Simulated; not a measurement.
# CsNdBr4: what a guessed cell relaxes into, part 2 of 3

Aim: relax a trial structure of CsNdBr4 and see where it ends.

DFT PBE, scalar-relativistic, plane waves, PAW; 4f electrons in the core of a trivalent norm-conserving potential.

### 3 Relaxation on the finer mesh

input.yaml reads:

```yaml
crystal:
  lattice:
    - [0.0, 4.78803182, 4.78803182]
    - [4.78803182, 0.0, 4.78803182]
    - [4.78803182, 4.78803182, 0.0]
  atoms:
    - { symbol: Cs, position: [0.75, 0.75, 0.75] }
    - { symbol: Nd, position: [0.0, 0.0, 0.0] }
    - { symbol: Br, position: [0.87545499, 0.37484834, 0.37484834] }
    - { symbol: Br, position: [0.37484834, 0.37484834, 0.37484834] }
    - { symbol: Br, position: [0.37484834, 0.87545499, 0.37484834] }
    - { symbol: Br, position: [0.37484834, 0.37484834, 0.87545499] }
basis:
  ecutwfc: 660
kpoints:
  mp_grid: { grid: [8, 8, 8] }
hamiltonian:
  xc: pbe
  pseudopotentials:
    kind: paw
    paw: { Nd: "pseudopotentials/pbe/nc/lanthanide_3plus/Nd.nc.paw" }
scf:
  occupations: { method: gaussian, width: 0.1 }
output:
  forces: true
  stress: true
  eigenvalues: true
relax:
  adjacent_minimum: "off"
  f_tol: 0.01
  max_steps: 80
  cell: { stress_tol: 0.05 }
```

Command:

```bash
> dft run input.yaml --threads 1 --pin off --max-ram 2560MiB --backend cpu --events-out ev --progress --plain --runs-dir out
```

What it wrote:

```text
Warning: RAYON_NUM_THREADS=1 ignored (pool sized by the plan → 1); use --threads N
Nd: read from a norm-conserving record beside PAW files; such a site has no one-centre terms, and under a hybrid no exact exchange with its core (scaled_semilocal), whatever hamiltonian.pseudopotentials.frozen_core_exchange says
Engine: dft, aarch64-unknown-linux-gnu
Pseudopotentials: kind: paw
Pseudopotential: Cs, paw, valence charge 9, recommended cutoff 420 eV (normal), Cs.paw
Pseudopotential: Nd, nc, valence charge 11, recommended cutoff 653.07327 eV (normal), <dir>
Pseudopotential: Br, paw, valence charge 7, recommended cutoff 420 eV (normal), Br.paw
Functional definition: PBE
  parameter kappa = 0.804
  parameter beta = 0.06672455060314922
  exchange = pbe_x(kappa = kappa, mu = beta*pi^2/3)
  correlation = pbe_c(beta = beta)
Crystal: 6 atoms, lattice volume = 219.534 Å³
Basis set: ecut = 660 eV, 8393 PW (Γ), exchange–correlation on 120×120×120 points (8 copies of the dense FFT grid, shifted against one another)
Bands: 30, of which v1, the nominal top of the filled ones, is band 24 counted from 1 (23 counted from 0)
Symmetry: 24 space group operations
Space group: F-43m (ITA 216), of the structure as read, at distance tolerance 6.0e-5 Å
k-points: 29 of 512 (time reversal used)
Non-local potential: Cs, projectors of the file, l = 0: 3, l = 1: 2, l = 2: 2, l = 3: 2
Non-local potential: Nd, projectors of the file, l = 0: 2, l = 1: 2, l = 2: 2, l = 3: 1
Non-local potential: Br, projectors of the file, l = 0: 2, l = 1: 2, l = 2: 2
PAW form: soft (Blöchl's): semilocal exchange-correlation on the pseudo side does not see the compensation charge
PAW one-centre angular grid: Cs, 194 points (default); XC on 64 Gauss nodes
PAW one-centre angular grid: Br, 110 points (default); XC on 64 Gauss nodes
Initial density: superposition of atomic densities (chi_scale 0.1, normalization cell, long waves kept (reshape's long-wave potential 0.00 eV rms))
Initial wavefunctions: pseudopotential atomic-orbital guess
Functional: x = pbe(κ = 0.804, μ = 0.2195149727645171), c = pbe(β = 0.06672455060314922)
SCF iter   1: F=—  HF=-17850.787989 eV  |F-HF|=—  |Δ(HF+E_count)|=         —  Δρ=8.73e-2  dr2=7.17e1  ethr=3.10e-3  ⟨swp⟩=7.3  Hψ=3908  notcnv=0
preconditioner: auto → Kerker (q_TF=auto, 2.118 Å⁻¹)  [metal: Δε(μ)=0.006 eV  Ē_g=6.027 eV  σ=0.100 eV  W_gap=0.03  n_scr=26 (ndim 8)  ℏωp=15.4 eV  f_vac=0.000  D(μ)=15.96/eV (n_scr^D=168)]
SCF iter   2: F=—  HF=-17847.906155 eV  |F-HF|=—  |Δ(HF+E_count)|=    2.88e0  Δρ=2.53e-2  dr2=4.81e0  ethr=3.10e-3  ⟨swp⟩=4.7  Hψ=2243  notcnv=0  defer=2
preconditioner: auto → Resta (q_TF=auto, 2.118 Å⁻¹)  ε∞=5.1  [insulator: Δε(μ)=0.265 eV  Ē_g=7.624 eV  σ=0.100 eV  W_gap=0.91  n_scr=26 (ndim 8)  ℏωp=15.4 eV  f_vac=0.000  D(μ)=0.02/eV (n_scr^D=0)  ε∞_Penn≈5.1]
SCF iter   3: F=—  HF=-17847.127475 eV  |F-HF|=—  |Δ(HF+E_count)|=   7.79e-1  Δρ=1.85e-2  dr2=2.89e0  ethr=3.10e-3  ⟨swp⟩=3.0  Hψ=1258  notcnv=0  defer=29
SCF iter   4: F=—  HF=-17846.546227 eV  |F-HF|=—  |Δ(HF+E_count)|=   5.81e-1  Δρ=2.20e-2  dr2=4.50e0  ethr=3.10e-3  ⟨swp⟩=3.3  Hψ=1975  notcnv=0  defer=22
SCF iter   5: F=—  HF=-17846.374373 eV  |F-HF|=—  |Δ(HF+E_count)|=   1.72e-1  Δρ=3.31e-3  dr2=8.92e-2  ethr=3.10e-3  ⟨swp⟩=1.5  Hψ=1016  notcnv=0  defer=15
SCF iter   6: F=—  HF=-17846.370766 eV  |F-HF|=—  |Δ(HF+E_count)|=   3.61e-3  Δρ=2.54e-3  dr2=6.30e-2  ethr=1.86e-4  ⟨swp⟩=2.1  Hψ=1164  notcnv=0  defer=11
SCF iter   7: F=—  HF=-17846.366946 eV  |F-HF|=—  |Δ(HF+E_count)|=   3.82e-3  Δρ=1.29e-3  dr2=1.66e-2  ethr=1.31e-4  ⟨swp⟩=1.2  Hψ=865  notcnv=0  defer=11
SCF iter   8: F=—  HF=-17846.365673 eV  |F-HF|=—  |Δ(HF+E_count)|=   1.27e-3  Δρ=3.18e-4  dr2=1.00e-3  ethr=3.46e-5  ⟨swp⟩=1.7  Hψ=1104  notcnv=0  defer=11
SCF iter   9: F=—  HF=-17846.365619 eV  |F-HF|=—  |Δ(HF+E_count)|=   5.41e-5  Δρ=1.24e-4  dr2=1.59e-4  ethr=2.09e-6  ⟨swp⟩=1.8  Hψ=1011  notcnv=0  defer=9
SCF iter  10: F=—  HF=-17846.365611 eV  |F-HF|=—  |Δ(HF+E_count)|=   8.38e-6  Δρ=2.09e-5  dr2=4.06e-6  ethr=3.30e-7  ⟨swp⟩=1.8  Hψ=1035  notcnv=0  defer=9
SCF iter  11: F=—  HF=-17846.365763 eV  |F-HF|=—  |Δ(HF+E_count)|=   1.53e-4  Δρ=5.23e-6  dr2=2.35e-7  ethr=8.46e-9  ⟨swp⟩=2.0  Hψ=1307  notcnv=0  defer=9
SCF iter  12: F=-17846.365763 eV  HF=-17846.365763 eV  |F-HF|=9.97e-10  |Δ(HF+E_count)|=   9.20e-9  Δρ=1.13e-6  dr2=2.68e-9  ethr=2.08e-10  ⟨swp⟩=8.5  Hψ=3925  notcnv=0
SCF 1 converged in 12 iterations: F = -17846.365763 eV  dr2 = 2.68e-9
relax step   1: F+E_penalty+E_count = -17846.36576337 eV  Δ(F+E_penalty+E_count) = +0.000e0 eV  max|allowed force component| = 5.985e-3 eV/Å  Δτ_max = 0.0000 Å  P = -1.846 GPa  Ω = 219.534 Å³  (12 SCF iters, dr2 threshold 1.00e-7 eV, accepted)
Crystal: 6 atoms, lattice volume = 208.385 Å³
Basis set: ecut = 660 eV, 7991 PW (Γ), exchange–correlation on 120×120×120 points (8 copies of the dense FFT grid, shifted against one another)
Initial density: handed on by an earlier stage of this run
Initial wavefunctions: those handed on with the density
iter 1 solved again at ethr=1.64e-3 eV; its pass at ethr=3.10e-3 eV (dr2=7.89e-1 eV) is discarded
SCF iter   1: F=—  HF=-17846.503865 eV  |F-HF|=—  |Δ(HF+E_count)|=         —  Δρ=8.97e-3  dr2=7.88e-1  ethr=1.64e-3  ⟨swp⟩=1.0  Hψ=4651  notcnv=0
preconditioner: auto → Kerker (q_TF=auto, 2.136 Å⁻¹)  [metal: Δε(μ)=0.014 eV  Ē_g=6.382 eV  σ=0.100 eV  W_gap=0.08  n_scr=26 (ndim 8)  ℏωp=15.9 eV  f_vac=0.000  D(μ)=11.86/eV (n_scr^D=112)]
SCF iter   2: F=—  HF=-17846.475213 eV  |F-HF|=—  |Δ(HF+E_count)|=   2.87e-2  Δρ=4.04e-3  dr2=1.09e-1  ethr=1.64e-3  ⟨swp⟩=1.0  Hψ=870  notcnv=0
SCF iter   3: F=—  HF=-17846.465725 eV  |F-HF|=—  |Δ(HF+E_count)|=   9.49e-3  Δρ=1.37e-3  dr2=7.46e-3  ethr=2.26e-4  ⟨swp⟩=1.2  Hψ=930  notcnv=0
SCF iter   4: F=—  HF=-17846.468785 eV  |F-HF|=—  |Δ(HF+E_count)|=   3.06e-3  Δρ=3.04e-3  dr2=7.73e-2  ethr=1.55e-5  ⟨swp⟩=2.0  Hψ=1539  notcnv=0
SCF iter   5: F=—  HF=-17846.464088 eV  |F-HF|=—  |Δ(HF+E_count)|=   4.70e-3  Δρ=1.61e-4  dr2=1.81e-4  ethr=1.55e-5  ⟨swp⟩=1.3  Hψ=904  notcnv=0
SCF iter   6: F=—  HF=-17846.464200 eV  |F-HF|=—  |Δ(HF+E_count)|=   1.11e-4  Δρ=9.62e-5  dr2=5.35e-5  ethr=3.77e-7  ⟨swp⟩=2.0  Hψ=1596  notcnv=0
SCF iter   7: F=—  HF=-17846.464198 eV  |F-HF|=—  |Δ(HF+E_count)|=   1.93e-6  Δρ=5.21e-5  dr2=2.53e-5  ethr=1.11e-7  ⟨swp⟩=1.0  Hψ=868  notcnv=0
SCF iter   8: F=—  HF=-17846.464196 eV  |F-HF|=—  |Δ(HF+E_count)|=   1.71e-6  Δρ=1.13e-5  dr2=6.16e-7  ethr=5.26e-8  ⟨swp⟩=1.1  Hψ=871  notcnv=0
SCF iter   9: F=-17846.464196 eV  HF=-17846.464196 eV  |F-HF|=3.94e-8  |Δ(HF+E_count)|=   1.05e-7  Δρ=3.44e-6  dr2=5.26e-8  ethr=1.25e-9  ⟨swp⟩=6.1  Hψ=3656  notcnv=0
SCF 2 converged in 9 iterations: F = -17846.464196 eV  dr2 = 5.26e-8
relax step   2: F+E_penalty+E_count = -17846.46419598 eV  Δ(F+E_penalty+E_count) = -9.843e-2 eV  max|allowed force component| = 2.185e-3 eV/Å  Δτ_max = 0.0013 Å  P = -0.932 GPa  Ω = 208.385 Å³  energy of the carried Pulay correction = +6.114e-5 eV  (9 SCF iters, dr2 threshold 6.00e-7 eV, accepted)
Crystal: 6 atoms, lattice volume = 198.085 Å³
Basis set: ecut = 660 eV, 7631 PW (Γ), exchange–correlation on 120×120×120 points (8 copies of the dense FFT grid, shifted against one another)
iter 1 solved again at ethr=1.53e-3 eV; its pass at ethr=3.10e-3 eV (dr2=7.33e-1 eV) is discarded
SCF iter   1: F=—  HF=-17846.529787 eV  |F-HF|=—  |Δ(HF+E_count)|=         —  Δρ=8.97e-3  dr2=7.35e-1  ethr=1.53e-3  ⟨swp⟩=1.0  Hψ=4701  notcnv=0
preconditioner: auto → Kerker (q_TF=auto, 2.154 Å⁻¹)  [metal: Δε(μ)=0.014 eV  Ē_g=6.574 eV  σ=0.100 eV  W_gap=0.08  n_scr=26 (ndim 8)  ℏωp=16.3 eV  f_vac=0.000  D(μ)=10.75/eV (n_scr^D=112)]
SCF iter   2: F=—  HF=-17846.496066 eV  |F-HF|=—  |Δ(HF+E_count)|=   3.37e-2  Δρ=3.50e-3  dr2=6.87e-2  ethr=1.53e-3  ⟨swp⟩=1.0  Hψ=870  notcnv=0
SCF iter   3: F=—  HF=-17846.489615 eV  |F-HF|=—  |Δ(HF+E_count)|=   6.45e-3  Δρ=1.16e-3  dr2=4.05e-3  ethr=1.43e-4  ⟨swp⟩=1.4  Hψ=923  notcnv=0
SCF iter   4: F=—  HF=-17846.490060 eV  |F-HF|=—  |Δ(HF+E_count)|=   4.45e-4  Δρ=1.74e-3  dr2=2.38e-2  ethr=8.44e-6  ⟨swp⟩=2.0  Hψ=1531  notcnv=0
SCF iter   5: F=—  HF=-17846.488382 eV  |F-HF|=—  |Δ(HF+E_count)|=   1.68e-3  Δρ=1.59e-4  dr2=1.64e-4  ethr=8.44e-6  ⟨swp⟩=1.2  Hψ=891  notcnv=0
SCF iter   6: F=—  HF=-17846.488532 eV  |F-HF|=—  |Δ(HF+E_count)|=   1.50e-4  Δρ=2.10e-4  dr2=3.42e-4  ethr=3.43e-7  ⟨swp⟩=2.2  Hψ=1478  notcnv=0
SCF iter   7: F=—  HF=-17846.488508 eV  |F-HF|=—  |Δ(HF+E_count)|=   2.35e-5  Δρ=7.41e-5  dr2=4.70e-5  ethr=3.43e-7  ⟨swp⟩=1.0  Hψ=866  notcnv=0
SCF iter   8: F=—  HF=-17846.488505 eV  |F-HF|=—  |Δ(HF+E_count)|=   3.73e-6  Δρ=1.34e-5  dr2=9.69e-7  ethr=9.78e-8  ⟨swp⟩=1.2  Hψ=874  notcnv=0
SCF iter   9: F=-17846.488504 eV  HF=-17846.488504 eV  |F-HF|=1.04e-8  |Δ(HF+E_count)|=   2.05e-7  Δρ=3.00e-6  dr2=2.34e-8  ethr=1.25e-9  ⟨swp⟩=6.2  Hψ=3794  notcnv=0
SCF 3 converged in 9 iterations: F = -17846.488504 eV  dr2 = 2.34e-8
relax step   3: F+E_penalty+E_count = -17846.48850444 eV  Δ(F+E_penalty+E_count) = -2.431e-2 eV  max|allowed force component| = 2.815e-2 eV/Å  Δτ_max = 0.0057 Å  P = +0.220 GPa  Ω = 198.085 Å³  energy of the carried Pulay correction = +1.205e-4 eV  (9 SCF iters, dr2 threshold 6.00e-7 eV, accepted)
Crystal: 6 atoms, lattice volume = 199.826 Å³
Basis set: ecut = 660 eV, 7727 PW (Γ), exchange–correlation on 120×120×120 points (8 copies of the dense FFT grid, shifted against one another)
iter 1 solved again at ethr=3.09e-5 eV; its pass at ethr=3.10e-3 eV (dr2=1.48e-2 eV) is discarded
SCF iter   1: F=—  HF=-17846.491209 eV  |F-HF|=—  |Δ(HF+E_count)|=         —  Δρ=1.26e-3  dr2=1.51e-2  ethr=3.09e-5  ⟨swp⟩=2.0  Hψ=3847  notcnv=0
preconditioner: auto → Kerker (q_TF=auto, 2.151 Å⁻¹)  [metal: Δε(μ)=0.028 eV  Ē_g=6.668 eV  σ=0.100 eV  W_gap=0.16  n_scr=26 (ndim 8)  ℏωp=16.2 eV  f_vac=0.000  D(μ)=4.58/eV (n_scr^D=26)]
SCF iter   2: F=—  HF=-17846.490416 eV  |F-HF|=—  |Δ(HF+E_count)|=   7.92e-4  Δρ=9.10e-4  dr2=5.14e-3  ethr=3.09e-5  ⟨swp⟩=1.0  Hψ=871  notcnv=0
SCF iter   3: F=—  HF=-17846.490037 eV  |F-HF|=—  |Δ(HF+E_count)|=   3.79e-4  Δρ=1.61e-4  dr2=1.71e-4  ethr=1.07e-5  ⟨swp⟩=1.0  Hψ=871  notcnv=0
SCF iter   4: F=—  HF=-17846.489996 eV  |F-HF|=—  |Δ(HF+E_count)|=   4.09e-5  Δρ=8.77e-5  dr2=4.54e-5  ethr=3.57e-7  ⟨swp⟩=2.0  Hψ=1311  notcnv=0
SCF iter   5: F=—  HF=-17846.490140 eV  |F-HF|=—  |Δ(HF+E_count)|=   1.44e-4  Δρ=1.51e-5  dr2=1.18e-6  ethr=9.46e-8  ⟨swp⟩=1.2  Hψ=893  notcnv=0
SCF iter   6: F=—  HF=-17846.490140 eV  |F-HF|=—  |Δ(HF+E_count)|=   2.27e-7  Δρ=7.20e-6  dr2=2.83e-7  ethr=2.51e-10  ⟨swp⟩=7.0  Hψ=4592  notcnv=0
SCF iter   7: F=-17846.490140 eV  HF=-17846.490140 eV  |F-HF|=1.11e-8  |Δ(HF+E_count)|=   8.74e-9  Δρ=2.18e-6  dr2=1.87e-8  ethr=2.51e-10  ⟨swp⟩=4.0  Hψ=3089  notcnv=0
SCF 4 converged in 7 iterations: F = -17846.490140 eV  dr2 = 1.87e-8
relax step   4: F+E_penalty+E_count = -17846.49014042 eV  Δ(F+E_penalty+E_count) = -1.636e-3 eV  max|allowed force component| = 1.997e-3 eV/Å  Δτ_max = 0.0046 Å  P = +0.000 GPa  Ω = 199.826 Å³  energy of the carried Pulay correction = +1.103e-4 eV  (7 SCF iters, dr2 threshold 1.21e-7 eV, accepted)
Initial wavefunctions: pseudopotential atomic-orbital guess (no wavefunctions were taken with the density)
iter 1 solved again at ethr=1.11e-6 eV; its pass at ethr=3.10e-3 eV (dr2=5.33e-4 eV) is discarded
SCF iter   1: F=—  HF=-17846.490025 eV  |F-HF|=—  |Δ(HF+E_count)|=         —  Δρ=1.69e-5  dr2=6.69e-8  ethr=1.11e-6  ⟨swp⟩=3.8  Hψ=6687  notcnv=0
eigensolver tolerance schedule: the retry pair's looser diagonalisation over-reported the residual by 7962.40 of it (diagonalisation noise at an unbounded share of the residual, at the tolerance the schedule requests for it); recorded, not acted on — ethr = c·dr2/N_el stays at c = 1.0e-1
preconditioner: auto → Kerker (q_TF=auto, 2.151 Å⁻¹)  [metal: Δε(μ)=0.010 eV  Ē_g=6.652 eV  σ=0.100 eV  W_gap=0.06  n_scr=26 (ndim 8)  ℏωp=16.2 eV  f_vac=0.000  D(μ)=5.47/eV (n_scr^D=26)]
SCF iter   2: F=—  HF=-17846.489986 eV  |F-HF|=—  |Δ(HF+E_count)|=   3.91e-5  Δρ=8.86e-6  dr2=3.08e-8  ethr=1.39e-10  ⟨swp⟩=4.2  Hψ=2753  notcnv=0
SCF iter   3: F=—  HF=-17846.489986 eV  |F-HF|=—  |Δ(HF+E_count)|=   8.64e-8  Δρ=4.28e-6  dr2=1.74e-8  ethr=6.42e-11  ⟨swp⟩=2.1  Hψ=1567  notcnv=0
SCF iter   4: F=—  HF=-17846.489986 eV  |F-HF|=—  |Δ(HF+E_count)|=   2.30e-8  Δρ=6.78e-7  dr2=2.23e-9  ethr=3.63e-11  ⟨swp⟩=2.1  Hψ=1550  notcnv=0
SCF iter   5: F=—  HF=-17846.489986 eV  |F-HF|=—  |Δ(HF+E_count)|=  9.82e-11  Δρ=4.49e-7  dr2=7.92e-10  ethr=4.64e-12  ⟨swp⟩=1.1  Hψ=873  notcnv=0
SCF iter   6: F=-17846.489986 eV  HF=-17846.489986 eV  |F-HF|=2.91e-11  |Δ(HF+E_count)|=  9.82e-11  Δρ=8.87e-8  dr2=2.87e-11  ethr=1.00e-12  ⟨swp⟩=4.0  Hψ=4194  notcnv=0
SCF 5 converged in 6 iterations: F = -17846.489986 eV  dr2 = 2.87e-11
relax step   5: F+E_penalty+E_count = -17846.48998630 eV  Δ(F+E_penalty+E_count) = +1.541e-4 eV  max|allowed force component| = 1.995e-3 eV/Å  Δτ_max = 0.0000 Å  P = +0.001 GPa  Ω = 199.826 Å³  stress off target by 1.05e-3 GPa  SCF on the basis re-selected at this cell (its energy is not comparable with the rows above)  (6 SCF iters)
basis re-selected at this cell: Δ(F+E_penalty+E_count) = +1.541e-4 eV, ΔP = +0.001 GPa vs the last step (what re-selecting the basis moved, of the pressure what is left beyond the Pulay correction that the steps carried, after the strain that the cell walked since its last selection, with what the two solves' SCF thresholds leave and, on support functions, any second-order correction that the steps lacked; it is no measure of the basis error at this ecutwfc). This SCF's stress stands 1.05e-3 GPa from its target on what of the cell is left free (relax.cell.stress_tol is 5.00e-2 GPa) and its largest allowed force component is 1.99e-3 eV/Å (relax.f_tol is 1.00e-2 eV/Å): within both
SCF converged after 6 iterations
Free energy (F): -17846.489986 eV
Harris-Foulkes:  -17846.489986 eV  (|F-HF|=2.91e-11)
Internal energy: -17846.462612 eV  (E = F + TS)
E sigma→0 (E₀):  -17846.476299 eV
Entropy (-TS):   -0.027375 eV (-4.562 meV/atom)
Fermi energy:    6.338777 eV
--- Per-component energies (eV) ---
  E_band       = -184.959299
  E_kinetic    = 910.192609
  E_local      = -1433.212091  (includes V_loc(G=0)·N_el)
  E_nonlocal   = 363.541720
  E_hartree    = 379.082795
  E_xc         = -1483.027198
  E_vxc        = -715.811528  (∫ρ·V_xc dr)
  E_paw        = -14053.945833  (= ΣΔE_a)
  E_vpaw       = -67.835552  (= ΣTr[D̂ρ^β])
  E_aug_tail   = 0.000000  (compensation charges beyond the density's cutoff)
  E_ewald      = -2529.094614
  E_smearing   = -0.027375  (= −TS)
  E_closure    = -0.000000  (closes the sum)
  Σ components = -17846.489986   (vs F -17846.489986, Δ=0.00e0)
--- Forces (eV/Å), atoms counted from 1 ---
  atom   1  Cs    -0.00000000     0.00000000     0.00000000
  atom   2  Nd     0.00000000    -0.00000000    -0.00000000
  atom   3  Br    -0.00199462     0.00199462     0.00199462
  atom   4  Br    -0.00199462    -0.00199462    -0.00199462
  atom   5  Br     0.00199462    -0.00199462     0.00199462
  atom   6  Br     0.00199462     0.00199462    -0.00199462
  max |Σ_I F_I| component: 2.73e-17 eV/Å
--- Stress (GPa, compression-positive) ---
        0.001049      -0.000000      -0.000000
       -0.000000       0.001049       0.000000
       -0.000000       0.000000       0.001049
  P = ⅓ Tr σ = 0.0010 GPa (0.010 kbar)
--- Band table (eV; the first three rows and the last of 29) ---
  k-point 0: bands = ["-34.8713", "-16.0967", "-15.7500", "-15.7500", "-15.7500", "-8.7962", "-7.6427", "-7.6427", "-7.6427", "-3.0105", "-3.0105", "-3.0105", "1.4749", "2.3114", "2.3114", "2.3114", "2.5821", "2.5821", "5.3089", "5.3089", "5.3089", "6.1647", "6.4214", "6.4214", "6.4214", "6.7172", "6.7172", "6.7172", "7.3124", "7.3124"]
  k-point 1: bands = ["-34.8713", "-16.0982", "-15.7500", "-15.7500", "-15.7483", "-8.7702", "-7.6847", "-7.6440", "-7.6440", "-3.0115", "-3.0115", "-2.9981", "1.5687", "2.2883", "2.3526", "2.3526", "2.6471", "2.6471", "5.1331", "5.1331", "5.3120", "5.9654", "6.3827", "6.3827", "6.5414", "6.7382", "6.7462", "6.7462", "7.2949", "7.2949"]
  k-point 2: bands = ["-34.8713", "-16.1019", "-15.7501", "-15.7501", "-15.7445", "-8.6985", "-7.7943", "-7.6472", "-7.6472", "-3.0139", "-3.0139", "-2.9712", "1.7678", "2.3428", "2.4519", "2.4519", "2.8428", "2.8428", "4.7066", "4.7066", "5.3195", "5.3665", "6.2979", "6.2979", "6.5662", "6.7994", "6.7994", "7.0648", "7.2297", "7.2297"]
  k-point 28: bands = ["-34.8713", "-16.1099", "-15.7516", "-15.7508", "-15.7341", "-8.2904", "-8.2807", "-7.6674", "-7.6533", "-3.0087", "-2.9921", "-2.9383", "2.4925", "2.6454", "2.6633", "2.7666", "3.4469", "3.5368", "3.7688", "3.8696", "4.5618", "4.6564", "5.7485", "5.7944", "6.5385", "6.6218", "6.7444", "6.7653", "7.0980", "7.8471"]
--- Relaxed structure (4 steps of the walk, 4 accepted, 1 SCFs on fresh bases) ---
  F+E_penalty+E_count = -17846.48998630 eV   max|allowed force component| = 1.995e-3 eV/Å   (the final SCF, on the basis selected at the relaxed cell)
  cell:  # Å, volume = 199.8261 Å³
    - [2.4921131791443406e-33, 4.640243186850078, 4.640243186850078]
    - [4.640243186850078, 3.288892202394566e-34, 4.640243186850078]
    - [4.640243186850078, 4.640243186850078, -8.939998383007542e-34]
  atoms:
    - { symbol: Cs, position: [0.75, 0.75, 0.75] }
    - { symbol: Nd, position: [-2.3150403420021103e-17, -2.3108889410557188e-17, -2.3108889410557188e-17] }
    - { symbol: Br, position: [0.8754895104365504, 0.3748368298544832, 0.3748368298544832] }
    - { symbol: Br, position: [0.3748368298544832, 0.3748368298544832, 0.3748368298544832] }
    - { symbol: Br, position: [0.3748368298544832, 0.8754895104365504, 0.3748368298544832] }
    - { symbol: Br, position: [0.3748368298544832, 0.3748368298544832, 0.8754895104365504] }
```

Wall time 3.2 min (1 thread of Arm Neoverse V1, shared host); peak memory 0.69 GiB.

The steps of the relaxation:

```
step  E - E(step 1) (eV/cell)  largest force component (eV/Å)  pressure (GPa)  volume (Å³)
   1                   0.0000                          0.0060           -1.85       219.53
   2                  -0.0984                          0.0022           -0.93       208.39
   3                  -0.1227                          0.0282            0.22       198.08
   4                  -0.1244                          0.0020            0.00       199.83
   5                  -0.1242                          0.0020            0.00       199.83
```

Step 1 is the start. Step 5 repeats the geometry before it on a plane-wave basis chosen anew for that cell, so its energy need not be comparable with the rows above.

Lengths and angles in the start's conventional setting:

|  | before | after | change |
| --- | --- | --- | --- |
| a (Å) | 9.576 | 9.280 | -3.1 % |
| b (Å) | 9.576 | 9.280 | -3.1 % |
| c (Å) | 9.576 | 9.280 | -3.1 % |
| volume (Å³/atom) | 36.59 | 33.30 | -9.0 % |
| shortest distance (Å) | 3.382 | 3.277 | -3.1 % |
| space group (0.01 Å) | F-43m | F-43m | same |

Forces and stress were held to the start's 24 operations: a distortion of lower symmetry was not tested.

[end of part 2 of 3]
